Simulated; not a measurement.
**HOs4: one candidate of a structure search**

Where does this trial cell of HOs4 go when cell and atoms are let free?

Method: DFT PBE, scalar-relativistic, plane waves, PAW.

### Step 1. The starting structure

It takes space group Im-3m (No. 229, cubic). The conventional cell has a = 5.162 Å, b = 5.162 Å, c = 5.162 Å, α = 90.00°, β = 90.00°, γ = 90.00°. Around H (site symmetry m-3m) lie 8 Os at 2.24 Å. Os (site symmetry -3m) has 2 H at 2.24 Å as nearest neighbours.

As a file:

```cif
data_structure
_symmetry_space_group_name_H-M 'Im-3m'
_symmetry_Int_Tables_number 229
_cell_length_a 5.1617
_cell_length_b 5.1617
_cell_length_c 5.1617
_cell_angle_alpha 90.000
_cell_angle_beta 90.000
_cell_angle_gamma 90.000
_cell_volume 137.52
loop_
_atom_site_label
_atom_site_type_symbol
_atom_site_symmetry_multiplicity
_atom_site_Wyckoff_symbol
_atom_site_fract_x
_atom_site_fract_y
_atom_site_fract_z
_atom_site_occupancy
H1 H 2 a 0.00000 0.00000 0.00000 1
Os1 Os 8 c 0.25000 0.25000 0.75000 1
```

A structure generator made this guess: species swapped into a database cell of CrGa4 (Im-3m, No. 229), with H on the Cr sites and Os on the Ga sites. Lengths come from tabulated atomic sizes and are only a guess.

### Step 2. The guess as it stands, on a coarse mesh

The input, input.yaml:

```yaml
crystal:
  lattice:
    - [-2.58083604, 2.58083604, 2.58083604]
    - [2.58083604, -2.58083604, 2.58083604]
    - [2.58083604, 2.58083604, -2.58083604]
  atoms:
    - { symbol: H, position: [0.0, 0.0, 0.0] }
    - { symbol: Os, position: [0.0, 0.0, 0.5] }
    - { symbol: Os, position: [0.0, 0.5, 0.0] }
    - { symbol: Os, position: [0.5, 0.0, 0.0] }
    - { symbol: Os, position: [0.5, 0.5, 0.5] }
basis:
  ecutwfc: 420
kpoints:
  mp_grid: { grid: [6, 6, 6] }
hamiltonian:
  xc: pbe
scf:
  occupations: { method: gaussian, width: 0.1 }
  lower_state_search: "off"
output:
  forces: true
  stress: true
  eigenvalues: true
```

Started as:

```console
dft run input.yaml --threads 1 --pin off --max-ram 2048MiB --backend cpu --events-out ev --progress --plain --runs-dir out
```

What it wrote (excerpt; [...] marks lines left out):

```text
Warning: RAYON_NUM_THREADS=1 ignored (pool sized by the plan → 1); use --threads N
[...]
Pseudopotentials: kind: paw
Pseudopotential: H, paw, valence charge 1, recommended cutoff 420 eV (normal), H.paw
Pseudopotential: Os, paw, valence charge 16, recommended cutoff 420 eV (normal), Os.paw
Functional definition: PBE
[...]
Crystal: 5 atoms, lattice volume = 68.761 Å³
Basis set: ecut = 420 eV, 1409 PW (Γ), exchange–correlation on 60×60×60 points (8 copies of the dense FFT grid, shifted against one another)
Bands: 39, of which v1, the nominal top of the filled ones, is band 33 counted from 1 (32 counted from 0)
Symmetry: 48 space group operations
Space group: Im-3m (ITA 229), of the structure as read, at distance tolerance 4.1e-5 Å
k-points: 16 of 216
[...]
SCF iter   1: F=—  HF=-45547.097499 eV  |F-HF|=—  |Δ(HF+E_count)|=         —  Δρ=4.21e-3  dr2=4.07e-3  ethr=1.77e-3  ⟨swp⟩=4.9  Hψ=2016  notcnv=0
[...]
SCF iter   6: F=-45547.102245 eV  HF=-45547.102245 eV  |F-HF|=1.09e-8  |Δ(HF+E_count)|=   2.58e-8  Δρ=5.37e-6  dr2=2.80e-8  ethr=1.54e-10  ⟨swp⟩=6.1  Hψ=2139  notcnv=0
[...]
SCF converged after 6 iterations
Free energy (F): -45547.102245 eV
[...]
E sigma→0 (E₀):  -45547.091141 eV
Entropy (-TS):   -0.022208 eV (-4.442 meV/atom)
Fermi energy:    20.775485 eV
[...]
--- Forces (eV/Å), atoms counted from 1 ---
  atom   1  H     -0.00000000     0.00000000     0.00000000
  atom   2  Os     0.00000000     0.00000000    -0.00000000
  atom   3  Os     0.00000000    -0.00000000     0.00000000
  atom   4  Os     0.00000000    -0.00000000     0.00000000
  atom   5  Os     0.00000000     0.00000000    -0.00000000
[...]
--- Stress (GPa, compression-positive) ---
       -0.672197      -0.000000       0.000000
       -0.000000      -0.672197      -0.000000
        0.000000       0.000000      -0.672197
  P = ⅓ Tr σ = -0.6722 GPa (-6.722 kbar)
--- Band table (eV; the first three rows and the last of 16) ---
[...]
```

Run time: 1.7 s. Hardware: 1 thread of Arm Neoverse V2, shared host; peak memory 0.32 GiB.

Read-out: pressure -0.7 GPa, largest force 0.00 eV/Å, gap on this mesh none (metal). The coarse relaxation is skipped.

### Step 3. Spin check on a coarse mesh

The input, input.yaml:

```yaml
crystal:
  lattice:
    - [-2.58083604, 2.58083604, 2.58083604]
    - [2.58083604, -2.58083604, 2.58083604]
    - [2.58083604, 2.58083604, -2.58083604]
  atoms:
    - { symbol: H, position: [0.0, 0.0, 0.0] }
    - { symbol: Os, position: [0.0, 0.0, 0.5], spin: 1.0 }
    - { symbol: Os, position: [0.0, 0.5, 0.0], spin: 1.0 }
    - { symbol: Os, position: [0.5, 0.0, 0.0], spin: 1.0 }
    - { symbol: Os, position: [0.5, 0.5, 0.5], spin: 1.0 }
basis:
  ecutwfc: 420
kpoints:
  mp_grid: { grid: [6, 6, 6] }
hamiltonian:
  xc: pbe
scf:
  occupations: { method: gaussian, width: 0.1 }
  lower_state_search: "off"
output:
  forces: true
  stress: true
  eigenvalues: true
  populations: true
magnetization:
  spin_polarized: true
```

Started as:

```console
dft run input.yaml --threads 1 --pin off --max-ram 2048MiB --backend cpu --events-out ev --progress --plain --runs-dir out
```

What it wrote (excerpt; [...] marks lines left out):

```text
[...]
SCF converged after 15 iterations
Magnetization: -0.0000 μB (32.5000 up, 32.5000 down)
Absolute magnetization: 0.0000 μB (∫|ρ↑−ρ↓|, with the PAW one-centre terms)
Spin contamination: 0.0000 ħ² per cell (⟨S²⟩ above its minimum at these occupations)
Per-site moments (μB) at R_I (Å): [(-1.6786751089194426e-8, 0.921966199127503), (-3.0759630297453513e-7, 0.921966199127503), (-3.075963032865632e-7, 0.921966199127503), (-3.075963031242093e-7, 0.921966199127503), (-3.075963033352846e-7, 0.921966199127503)]
Free energy (F): -45547.102245 eV
[...]
E sigma→0 (E₀):  -45547.091141 eV
Entropy (-TS):   -0.022208 eV (-4.442 meV/atom)
Fermi energy:    20.775472 eV
[...]
--- Forces (eV/Å), atoms counted from 1 ---
  atom   1  H     -0.00000000     0.00000000     0.00000000
  atom   2  Os     0.00000000    -0.00000000    -0.00000000
  atom   3  Os     0.00000000    -0.00000000     0.00000000
  atom   4  Os     0.00000000    -0.00000000    -0.00000000
  atom   5  Os     0.00000000    -0.00000000     0.00000000
[...]
--- Stress (GPa, compression-positive) ---
       -0.672295      -0.000000       0.000000
       -0.000000      -0.672295       0.000000
        0.000000       0.000000      -0.672295
  P = ⅓ Tr σ = -0.6723 GPa (-6.723 kbar)
--- Band table (eV; the first three rows and the last of 32) ---
[...]
--- Löwdin populations: 5 sites ---
  site symbol       q [e]    m [muB]
     0      H      1.0454    -0.0000
     1     Os     15.8618    -0.0000
     2     Os     15.8618    -0.0000
     3     Os     15.8618    -0.0000
     4     Os     15.8618    -0.0000
  spilling = 0.007805 (of n_electrons = 65.000000)
```

Run time: 8.3 s. Hardware: 1 thread of Arm Neoverse V2, shared host; peak memory 0.35 GiB.

Per atom:

| atom | Löwdin electrons |
| --- | --- |
| H1 | 1.05 |
| Os2 | 15.86 |
| Os3 | 15.86 |
| Os4 | 15.86 |
| Os5 | 15.86 |

The Löwdin counts miss 0.51 of the 65 electrons, which the atomic orbitals do not span, so they are no charges.

The same cell is solved with trial moments on Os. The largest site moment that stays is 0.00 μB and the cell's total 0.00 μB. The workflow keeps spin only above 0.25 μB on a site, so the next run goes without spin.

[end of part 1 of 2]
